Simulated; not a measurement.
# GaSnB: a trial structure relaxed

Where does this trial cell of GaSnB go when cell and atoms are let free?

Method: DFT PBE, scalar-relativistic, plane waves, PAW.

## Step 1: The structure to begin with

It takes space group P4/mmm (No. 123, tetragonal). The conventional cell has a = 3.583 Å, b = 3.583 Å, c = 3.779 Å, α = 90.00°, β = 90.00°, γ = 90.00°. Ga (site symmetry 4/mmm) is surrounded by 2 B at 1.89 Å. Sn (site symmetry 4/mmm) has 4 B at 2.53 Å as nearest neighbours. B (site symmetry 4/mmm) has 2 Ga at 1.89 Å and 4 Sn at 2.53 Å as nearest neighbours.

Coordinates:

```cif
data_structure
_symmetry_space_group_name_H-M 'P 1'
_symmetry_Int_Tables_number 1
_cell_length_a 3.5828
_cell_length_b 3.5828
_cell_length_c 3.7787
_cell_angle_alpha 90.000
_cell_angle_beta 90.000
_cell_angle_gamma 90.000
_cell_volume 48.50
loop_
_atom_site_label
_atom_site_type_symbol
_atom_site_fract_x
_atom_site_fract_y
_atom_site_fract_z
_atom_site_occupancy
Ga1 Ga 0.50000 0.50000 0.50000 1
Sn1 Sn 0.00000 0.00000 0.00000 1
B1 B 0.50000 0.50000 0.00000 1
```

A structure generator made this guess: species swapped into a database cell of MgNiH (P4/mmm, No. 123), with Sn on the Mg sites, Ga on the Ni sites and B on the H sites. Its size is a rough estimate.

## Step 2: A first look at the guess

Contents of input.yaml:

```yaml
crystal:
  lattice:
    - [3.58275252, 0.0, 0.0]
    - [0.0, 3.58275252, 0.0]
    - [0.0, 0.0, 3.7787142]
  atoms:
    - { symbol: Ga, position: [0.5, 0.5, 0.5] }
    - { symbol: Sn, position: [0.0, 0.0, 0.0] }
    - { symbol: B, position: [0.5, 0.5, 0.0] }
basis:
  ecutwfc: 420
kpoints:
  mp_grid: { grid: [6, 6, 4] }
hamiltonian:
  xc: pbe
scf:
  occupations: { method: gaussian, width: 0.1 }
  lower_state_search: "off"
output:
  forces: true
  stress: true
  eigenvalues: true
```

The run is started by

```bash
$ dft run input.yaml --threads 1 --pin off --max-ram 2560MiB --backend cpu --events-out ev --progress --plain --runs-dir out
```

The log of the run, cut to the lines that bear on the results:

```text
[...]
SCF converged after 7 iterations
Free energy (F): -9961.065999 eV
[...]
E sigma→0 (E₀):  -9961.064040 eV
Entropy (-TS):   -0.003920 eV (-1.307 meV/atom)
Fermi energy:    11.645901 eV
[...]
--- Forces (eV/Å), atoms counted from 1 ---
  atom   1  Ga     0.00000000     0.00000000     0.00000000
  atom   2  Sn    -0.00000000     0.00000000     0.00000000
  atom   3  B      0.00000000    -0.00000000     0.00000000
[...]
--- Stress (GPa, compression-positive) ---
        7.177084       0.000000       0.000000
        0.000000       7.177084       0.000000
        0.000000       0.000000      22.871665
  P = ⅓ Tr σ = 12.4086 GPa (124.086 kbar)
--- Band table (eV; the first three rows and the last of 30) ---
  k-point 0: bands = ["-9.8642", "-9.8482", "-9.7778", "-9.7721", "-9.7721", "-4.0051", "-3.6427", "-3.5889", "-3.5751", "-3.5751", "-1.0199", "7.4690", "9.0761", "9.0761", "9.4224", "11.7072", "15.6251", "16.3221", "18.8124"]
[...]
```

Run time: 2.1 s. Hardware: 1 thread of Arm Neoverse V1, shared host; peak memory 0.32 GiB.

The probe gives pressure 12.4 GPa, largest force 0.00 eV/Å, gap on this mesh none (metal). A cheap, loose relaxation comes first.

## Step 3: Coarse relaxation

Edit input.yaml of step 2 so:

```diff
@@ -22 +22,6 @@
   eigenvalues: true
+relax:
+  adjacent_minimum: "off"
+  f_tol: 0.04
+  max_steps: 70
+  cell: { stress_tol: 0.4 }
```

The run is started by

```bash
$ dft run input.yaml --threads 1 --pin off --max-ram 2560MiB --backend cpu --events-out ev --progress --plain --runs-dir out
```

The log of the run:

```text
Warning: RAYON_NUM_THREADS=1 ignored (pool sized by the plan → 1); use --threads N
Engine: dft, aarch64-unknown-linux-gnu
Pseudopotentials: kind: paw
Pseudopotential: Ga, paw, valence charge 13, recommended cutoff 420 eV (normal), Ga.paw
Pseudopotential: Sn, paw, valence charge 14, recommended cutoff 420 eV (normal), Sn.paw
Pseudopotential: B, paw, valence charge 3, recommended cutoff 420 eV (normal), B.paw
Functional definition: PBE
  parameter kappa = 0.804
  parameter beta = 0.06672455060314922
  exchange = pbe_x(kappa = kappa, mu = beta*pi^2/3)
  correlation = pbe_c(beta = beta)
Crystal: 3 atoms, lattice volume = 48.504 Å³
Basis set: ecut = 420 eV, 953 PW (Γ), exchange–correlation on 48×48×54 points (8 copies of the dense FFT grid, shifted against one another)
Bands: 19, of which v1, the nominal top of the filled ones, is band 15 counted from 1 (14 counted from 0)
Symmetry: 16 space group operations
Space group: P4/mmm (ITA 123), of the structure as read, at distance tolerance 3.6e-5 Å
k-points: 30 of 144
Non-local potential: Ga, projectors of the file, l = 0: 2, l = 1: 2, l = 2: 3, l = 3: 1
Non-local potential: Sn, projectors of the file, l = 0: 2, l = 1: 2, l = 2: 2, l = 3: 2
Non-local potential: B, projectors of the file, l = 0: 2, l = 1: 2, l = 2: 1
PAW form: soft (Blöchl's): semilocal exchange-correlation on the pseudo side does not see the compensation charge
PAW one-centre angular grid: Ga, 590 points (default); XC on 64 Gauss nodes
PAW one-centre angular grid: Sn, 590 points (default); XC on 64 Gauss nodes
PAW one-centre angular grid: B, 110 points (default); XC on 64 Gauss nodes
Initial density: superposition of atomic densities (neutral atoms: chi_scale 0, normalization atom), corrected by the library's trained network
Initial wavefunctions: pseudopotential atomic-orbital guess
Functional: x = pbe(κ = 0.804, μ = 0.2195149727645171), c = pbe(β = 0.06672455060314922)
SCF iter   1: F=—  HF=-9961.083519 eV  |F-HF|=—  |Δ(HF+E_count)|=         —  Δρ=7.23e-3  dr2=5.79e-2  ethr=1.77e-3  ⟨swp⟩=5.4  Hψ=2875  notcnv=0
preconditioner: auto → Resta (q_TF=auto, 2.518 Å⁻¹)  ε∞=3.8  [insulator: Δε(μ)=0.202 eV  Ē_g=17.533 eV  σ=0.100 eV  W_gap=0.71  n_scr=18 (ndim 8)  ℏωp=29.2 eV  f_vac=0.000  D(μ)=0.40/eV (n_scr^D=0)  ε∞_Penn≈3.8]
SCF iter   2: F=—  HF=-9961.067709 eV  |F-HF|=—  |Δ(HF+E_count)|=   1.58e-2  Δρ=2.56e-3  dr2=6.11e-3  ethr=1.93e-4  ⟨swp⟩=1.8  Hψ=848  notcnv=0  defer=1
SCF iter   3: F=—  HF=-9961.066070 eV  |F-HF|=—  |Δ(HF+E_count)|=   1.64e-3  Δρ=8.53e-4  dr2=3.07e-4  ethr=2.04e-5  ⟨swp⟩=2.0  Hψ=681  notcnv=0  defer=2
SCF iter   4: F=—  HF=-9961.066001 eV  |F-HF|=—  |Δ(HF+E_count)|=   6.92e-5  Δρ=1.80e-4  dr2=2.17e-5  ethr=1.02e-6  ⟨swp⟩=2.7  Hψ=954  notcnv=0  defer=2
SCF iter   5: F=—  HF=-9961.066000 eV  |F-HF|=—  |Δ(HF+E_count)|=   9.07e-7  Δρ=8.15e-5  dr2=2.46e-6  ethr=7.23e-8  ⟨swp⟩=2.0  Hψ=950  notcnv=0  defer=3
SCF iter   6: F=—  HF=-9961.065999 eV  |F-HF|=—  |Δ(HF+E_count)|=   8.84e-7  Δρ=3.09e-5  dr2=4.03e-7  ethr=8.19e-9  ⟨swp⟩=2.0  Hψ=844  notcnv=0  defer=3
SCF iter   7: F=-9961.065999 eV  HF=-9961.065999 eV  |F-HF|=6.22e-9  |Δ(HF+E_count)|=   1.09e-7  Δρ=8.19e-6  dr2=2.46e-8  ethr=3.33e-10  ⟨swp⟩=6.2  Hψ=2615  notcnv=0
SCF 1 converged in 7 iterations: F = -9961.065999 eV  dr2 = 2.46e-8
relax step   1: F+E_penalty+E_count = -9961.06599937 eV  Δ(F+E_penalty+E_count) = +0.000e0 eV  max|allowed force component| = 1.768e-29 eV/Å  Δτ_max = 0.0000 Å  P = +12.409 GPa  Ω = 48.504 Å³  (7 SCF iters, dr2 threshold 1.00e-7 eV, accepted)
Crystal: 3 atoms, lattice volume = 54.841 Å³
Basis set: ecut = 420 eV, 1053 PW (Γ), exchange–correlation on 48×48×54 points (8 copies of the dense FFT grid, shifted against one another)
Initial density: handed on by an earlier stage of this run
Initial wavefunctions: those handed on with the density
iter 1 solved again at ethr=6.79e-4 eV; its pass at ethr=3.10e-3 eV (dr2=2.04e-1 eV) is discarded
SCF iter   1: F=—  HF=-9961.317030 eV  |F-HF|=—  |Δ(HF+E_count)|=         —  Δρ=1.30e-2  dr2=2.06e-1  ethr=6.79e-4  ⟨swp⟩=1.0  Hψ=3852  notcnv=0
preconditioner: auto → Kerker (q_TF=auto, 2.467 Å⁻¹)  [metal: Δε(μ)=0.109 eV  Ē_g=17.135 eV  σ=0.100 eV  W_gap=0.48  n_scr=18 (ndim 8)  ℏωp=27.5 eV  f_vac=0.000  D(μ)=0.91/eV (n_scr^D=6)]
SCF iter   2: F=—  HF=-9961.269744 eV  |F-HF|=—  |Δ(HF+E_count)|=   4.73e-2  Δρ=6.51e-3  dr2=5.52e-2  ethr=6.79e-4  ⟨swp⟩=2.1  Hψ=744  notcnv=0
preconditioner: auto → Resta (q_TF=auto, 2.467 Å⁻¹)  ε∞=3.6  [insulator: Δε(μ)=0.154 eV  Ē_g=17.055 eV  σ=0.100 eV  W_gap=0.62  n_scr=18 (ndim 8)  ℏωp=27.5 eV  f_vac=0.000  D(μ)=0.90/eV (n_scr^D=6)  ε∞_Penn≈3.6]
SCF iter   3: F=—  HF=-9961.255403 eV  |F-HF|=—  |Δ(HF+E_count)|=   1.43e-2  Δρ=1.46e-3  dr2=7.86e-4  ethr=1.84e-4  ⟨swp⟩=2.0  Hψ=832  notcnv=0
SCF iter   4: F=—  HF=-9961.255257 eV  |F-HF|=—  |Δ(HF+E_count)|=   1.46e-4  Δρ=8.94e-4  dr2=3.15e-4  ethr=2.62e-6  ⟨swp⟩=2.9  Hψ=1134  notcnv=0
SCF iter   5: F=—  HF=-9961.255021 eV  |F-HF|=—  |Δ(HF+E_count)|=   2.35e-4  Δρ=3.68e-4  dr2=6.97e-5  ethr=1.05e-6  ⟨swp⟩=2.0  Hψ=812  notcnv=0
SCF iter   6: F=—  HF=-9961.254982 eV  |F-HF|=—  |Δ(HF+E_count)|=   3.98e-5  Δρ=7.29e-5  dr2=3.83e-6  ethr=2.32e-7  ⟨swp⟩=2.0  Hψ=873  notcnv=0
SCF iter   7: F=-9961.254979 eV  HF=-9961.254979 eV  |F-HF|=1.14e-7  |Δ(HF+E_count)|=   2.63e-6  Δρ=1.04e-5  dr2=6.94e-8  ethr=1.00e-9  ⟨swp⟩=5.2  Hψ=3312  notcnv=0
SCF 2 converged in 7 iterations: F = -9961.254979 eV  dr2 = 6.94e-8
relax step   2: F+E_penalty+E_count = -9961.25497880 eV  Δ(F+E_penalty+E_count) = -1.890e-1 eV  max|allowed force component| = 2.235e-30 eV/Å  Δτ_max = 0.0000 Å  P = +1.426 GPa  Ω = 54.841 Å³  energy of the carried Pulay correction = -3.909e-3 eV  (7 SCF iters, dr2 threshold 3.00e-7 eV, accepted)
Crystal: 3 atoms, lattice volume = 54.843 Å³
iter 1 solved again at ethr=1.70e-5 eV; its pass at ethr=3.10e-3 eV (dr2=5.10e-3 eV) is discarded
SCF iter   1: F=—  HF=-9961.284377 eV  |F-HF|=—  |Δ(HF+E_count)|=         —  Δρ=2.74e-3  dr2=5.08e-3  ethr=1.70e-5  ⟨swp⟩=1.9  Hψ=3484  notcnv=0
preconditioner: auto → Resta (q_TF=auto, 2.467 Å⁻¹)  ε∞=3.6  [insulator: Δε(μ)=0.113 eV  Ē_g=16.987 eV  σ=0.100 eV  W_gap=0.57  n_scr=18 (ndim 8)  ℏωp=27.5 eV  f_vac=0.000  D(μ)=1.00/eV (n_scr^D=6)  ε∞_Penn≈3.6]
SCF iter   2: F=—  HF=-9961.283103 eV  |F-HF|=—  |Δ(HF+E_count)|=   1.27e-3  Δρ=1.23e-3  dr2=7.03e-4  ethr=1.69e-5  ⟨swp⟩=2.0  Hψ=704  notcnv=0
preconditioner: auto → Kerker (q_TF=auto, 2.467 Å⁻¹)  [metal: Δε(μ)=0.088 eV  Ē_g=16.973 eV  σ=0.100 eV  W_gap=0.46  n_scr=18 (ndim 8)  ℏωp=27.5 eV  f_vac=0.000  D(μ)=1.10/eV (n_scr^D=6)]
SCF iter   3: F=—  HF=-9961.282951 eV  |F-HF|=—  |Δ(HF+E_count)|=   1.52e-4  Δρ=4.78e-4  dr2=1.00e-4  ethr=2.34e-6  ⟨swp⟩=2.0  Hψ=845  notcnv=0
SCF iter   4: F=—  HF=-9961.282939 eV  |F-HF|=—  |Δ(HF+E_count)|=   1.18e-5  Δρ=2.09e-4  dr2=2.32e-5  ethr=3.33e-7  ⟨swp⟩=2.0  Hψ=770  notcnv=0
SCF iter   5: F=—  HF=-9961.282933 eV  |F-HF|=—  |Δ(HF+E_count)|=   5.76e-6  Δρ=4.65e-5  dr2=1.14e-6  ethr=7.74e-8  ⟨swp⟩=2.0  Hψ=862  notcnv=0
SCF iter   6: F=-9961.282934 eV  HF=-9961.282934 eV  |F-HF|=1.54e-8  |Δ(HF+E_count)|=   1.56e-7  Δρ=1.13e-5  dr2=7.08e-8  ethr=1.00e-9  ⟨swp⟩=6.3  Hψ=2744  notcnv=0
SCF 3 converged in 6 iterations: F = -9961.282934 eV  dr2 = 7.08e-8
relax step   3: F+E_penalty+E_count = -9961.28293352 eV  Δ(F+E_penalty+E_count) = -2.795e-2 eV  max|allowed force component| = 2.104e-30 eV/Å  Δτ_max = 0.0000 Å  P = +0.568 GPa  Ω = 54.843 Å³  energy of the carried Pulay correction = -3.888e-3 eV  (6 SCF iters, dr2 threshold 3.00e-7 eV, accepted)
[... 9 lines left out ...]
relax step   4: F+E_penalty+E_count = -9961.32021682 eV  Δ(F+E_penalty+E_count) = -3.728e-2 eV  max|allowed force component| = 2.630e-31 eV/Å  Δτ_max = 0.0000 Å  P = +0.865 GPa  Ω = 54.037 Å³  energy of the carried Pulay correction = -3.389e-3 eV  (5 SCF iters, dr2 threshold 3.00e-7 eV, accepted)
[... 12 lines left out ...]
relax step   5: F+E_penalty+E_count = -9961.37947253 eV  Δ(F+E_penalty+E_count) = -5.926e-2 eV  max|allowed force component| = 1.841e-30 eV/Å  Δτ_max = 0.0000 Å  P = +2.235 GPa  Ω = 51.985 Å³  energy of the carried Pulay correction = -2.043e-3 eV  (7 SCF iters, dr2 threshold 3.00e-7 eV, accepted)
[... 11 lines left out ...]
relax step   6: F+E_penalty+E_count = -9961.39160079 eV  Δ(F+E_penalty+E_count) = -1.213e-2 eV  max|allowed force component| = 1.722e-29 eV/Å  Δτ_max = 0.0000 Å  P = +0.017 GPa  Ω = 53.463 Å³  energy of the carried Pulay correction = -2.943e-3 eV  (6 SCF iters, dr2 threshold 3.00e-7 eV, accepted)
[... 10 lines left out ...]
relax step   7: F+E_penalty+E_count = -9961.39204145 eV  Δ(F+E_penalty+E_count) = -4.407e-4 eV  max|allowed force component| = 6.574e-31 eV/Å  Δτ_max = 0.0000 Å  P = -0.027 GPa  Ω = 53.596 Å³  energy of the carried Pulay correction = -3.033e-3 eV  (5 SCF iters, dr2 threshold 3.00e-7 eV, accepted)
[... 10 lines left out ...]
relax step   8: F+E_penalty+E_count = -9961.39741394 eV  Δ(F+E_penalty+E_count) = -5.372e-3 eV  max|allowed force component| = 6.574e-30 eV/Å  Δτ_max = 0.0000 Å  P = +0.053 GPa  Ω = 53.596 Å³  stress off target by 5.01e-1 GPa  SCF on the basis re-selected at this cell (its energy is not comparable with the rows above)  (5 SCF iters)
[... 10 lines left out ...]
relax step   9: F+E_penalty+E_count = -9961.39763518 eV  Δ(F+E_penalty+E_count) = -2.212e-4 eV  max|allowed force component| = 5.949e-30 eV/Å  Δτ_max = 0.0000 Å  P = +0.004 GPa  Ω = 53.566 Å³  energy of the carried Pulay correction = +2.129e-5 eV  (4 SCF iters, dr2 threshold 3.00e-7 eV, accepted)
iter 1 solved again at ethr=2.25e-7 eV; its pass at ethr=3.10e-3 eV (dr2=6.76e-5 eV) is discarded
SCF iter   1: F=—  HF=-9961.397577 eV  |F-HF|=—  |Δ(HF+E_count)|=         —  Δρ=1.10e-4  dr2=2.98e-7  ethr=2.25e-7  ⟨swp⟩=2.5  Hψ=4002  notcnv=0
SCF iter   2: F=—  HF=-9961.397607 eV  |F-HF|=—  |Δ(HF+E_count)|=   3.01e-5  Δρ=5.61e-5  dr2=1.06e-7  ethr=9.95e-10  ⟨swp⟩=2.1  Hψ=878  notcnv=0
SCF iter   3: F=—  HF=-9961.397617 eV  |F-HF|=—  |Δ(HF+E_count)|=   1.01e-5  Δρ=7.59e-6  dr2=2.41e-8  ethr=3.53e-10  ⟨swp⟩=2.0  Hψ=758  notcnv=0
SCF iter   4: F=—  HF=-9961.397617 eV  |F-HF|=—  |Δ(HF+E_count)|=   1.02e-7  Δρ=5.61e-6  dr2=5.38e-9  ethr=8.04e-11  ⟨swp⟩=2.0  Hψ=799  notcnv=0
SCF iter   5: F=-9961.397617 eV  HF=-9961.397617 eV  |F-HF|=9.39e-10  |Δ(HF+E_count)|=   8.10e-8  Δρ=1.67e-6  dr2=8.01e-10  ethr=6.40e-12  ⟨swp⟩=4.8  Hψ=2040  notcnv=0
SCF 10 converged in 5 iterations: F = -9961.397617 eV  dr2 = 8.01e-10
relax step  10: F+E_penalty+E_count = -9961.39761711 eV  Δ(F+E_penalty+E_count) = +1.807e-5 eV  max|allowed force component| = 8.020e-30 eV/Å  Δτ_max = 0.0000 Å  P = +0.004 GPa  Ω = 53.566 Å³  stress off target by 8.80e-2 GPa  SCF on the basis re-selected at this cell (its energy is not comparable with the rows above)  (5 SCF iters)
basis re-selected at this cell: Δ(F+E_penalty+E_count) = +1.807e-5 eV, ΔP = +0.000 GPa vs the last step (what re-selecting the basis moved, of the pressure what is left beyond the Pulay correction that the steps carried, after the strain that the cell walked since its last selection, with what the two solves' SCF thresholds leave and, on support functions, any second-order correction that the steps lacked; it is no measure of the basis error at this ecutwfc). This SCF's stress stands 8.80e-2 GPa from its target on what of the cell is left free (relax.cell.stress_tol is 4.00e-1 GPa) and its largest allowed force component is 8.02e-30 eV/Å (relax.f_tol is 4.00e-2 eV/Å): within both
SCF converged after 5 iterations
Free energy (F): -9961.397617 eV
Harris-Foulkes:  -9961.397617 eV  (|F-HF|=9.39e-10)
Internal energy: -9961.393148 eV  (E = F + TS)
E sigma→0 (E₀):  -9961.395383 eV
Entropy (-TS):   -0.004469 eV (-1.490 meV/atom)
Fermi energy:    10.116727 eV
--- Per-component energies (eV) ---
  E_band       = -108.214553
  E_kinetic    = 346.332277
  E_local      = -2735.144543  (includes V_loc(G=0)·N_el)
  E_nonlocal   = 402.842528
  E_hartree    = 1417.114387
  E_xc         = -482.618748
  E_vxc        = -190.634116  (∫ρ·V_xc dr)
  E_paw        = -6201.843919  (= ΣΔE_a)
  E_vpaw       = -765.838203  (= ΣTr[D̂ρ^β])
  E_aug_tail   = -0.000133  (compensation charges beyond the density's cutoff)
  E_ewald      = -2708.074997
  E_smearing   = -0.004469  (= −TS)
  E_closure    = -0.000000  (closes the sum)
  Σ components = -9961.397617   (vs F -9961.397617, Δ=0.00e0)
--- Forces (eV/Å), atoms counted from 1 ---
  atom   1  Ga     0.00000000     0.00000000     0.00000000
  atom   2  Sn     0.00000000    -0.00000000     0.00000000
  atom   3  B      0.00000000     0.00000000     0.00000000
  max |Σ_I F_I| component: 1.38e-29 eV/Å
--- Stress (GPa, compression-positive) ---
        0.050595       0.000000       0.000000
        0.000000       0.050595       0.000000
        0.000000       0.000000      -0.088050
  P = ⅓ Tr σ = 0.0044 GPa (0.044 kbar)
--- Band table (eV; the first three rows and the last of 30) ---
  k-point 0: bands = ["-11.2761", "-11.2316", "-11.1969", "-11.1969", "-11.1638", "-5.0010", "-4.8930", "-4.8398", "-4.7860", "-4.7860", "-1.7930", "6.0308", "7.4761", "8.2957", "8.2957", "9.6599", "14.4134", "14.6508", "16.7418"]
  k-point 1: bands = ["-11.2673", "-11.2311", "-11.1991", "-11.1991", "-11.1635", "-4.9719", "-4.8929", "-4.8401", "-4.7956", "-4.7956", "-1.3881", "3.3286", "8.6791", "8.6791", "9.0943", "11.7617", "13.5828", "15.0758", "15.0758"]
  k-point 2: bands = ["-11.2584", "-11.2305", "-11.2014", "-11.2014", "-11.1632", "-4.9445", "-4.8927", "-4.8403", "-4.8053", "-4.8053", "-0.6808", "1.5905", "9.1823", "9.1823", "9.6021", "12.0425", "13.7337", "13.7337", "16.0543"]
  k-point 29: bands = ["-11.2569", "-11.2278", "-11.2278", "-11.1968", "-11.1008", "-4.9257", "-4.8831", "-4.8331", "-4.8331", "-4.8166", "3.6864", "4.3765", "5.1105", "5.8795", "5.8795", "9.4918", "9.4918", "9.6569", "17.7500"]
--- Relaxed structure (8 steps of the walk, 8 accepted, 2 SCFs on fresh bases) ---
  F+E_penalty+E_count = -9961.39761711 eV   max|allowed force component| = 8.020e-30 eV/Å   (the final SCF, on the basis selected at the relaxed cell)
  cell:  # Å, volume = 53.5657 Å³
    - [3.5927311703807145, -1.560936930110168e-33, 0.0]
    - [-1.560936930110168e-33, 3.5927311703807145, 0.0]
    - [0.0, 0.0, 4.149900712727411]
  atoms:
    - { symbol: Ga, position: [0.5, 0.5, 0.5] }
    - { symbol: Sn, position: [-5.288066696734353e-35, 1.0184165511248824e-35, 0.0] }
    - { symbol: B, position: [0.5, 0.5, 0.0] }
```

Wall time 23 s (1 thread of Arm Neoverse V1, shared host); peak memory 0.34 GiB.

The steps of the relaxation:

| step | E - E(step 1) (eV/cell) | largest force component (eV/Å) | pressure (GPa) | volume (Å³) |
| --- | --- | --- | --- | --- |
| 1 | 0.0000 | 0.0000 | 12.41 | 48.50 |
| 2 | -0.1890 | 0.0000 | 1.43 | 54.84 |
| 3 | -0.2169 | 0.0000 | 0.57 | 54.84 |
| 4 | -0.2542 | 0.0000 | 0.87 | 54.04 |
| 5 | -0.3135 | 0.0000 | 2.23 | 51.99 |
| 6 | -0.3256 | 0.0000 | 0.02 | 53.46 |
| 7 | -0.3260 | 0.0000 | -0.03 | 53.60 |
| 8 | -0.3314 | 0.0000 | 0.05 | 53.60 |
| 9 | -0.3316 | 0.0000 | 0.00 | 53.57 |
| 10 | -0.3316 | 0.0000 | 0.00 | 53.57 |

Step 1 is the start. Steps 8, 10 each repeat the geometry before them on a plane-wave basis chosen anew, so the energy can jump there without any move.

|  | before | after | change |
| --- | --- | --- | --- |
| a (Å) | 3.583 | 3.593 | +0.3 % |
| b (Å) | 3.583 | 3.593 | +0.3 % |
| c (Å) | 3.779 | 4.150 | +9.8 % |
| volume (Å³/atom) | 16.17 | 17.86 | +10.4 % |
| shortest distance (Å) | 1.889 | 2.075 | +9.8 % |
| space group (0.01 Å) | P4/mmm | P4/mmm | same |

The run keeps the 16 symmetry operations of the start, so it could not have lowered the symmetry.

(Part 1 of 2 ends here.)
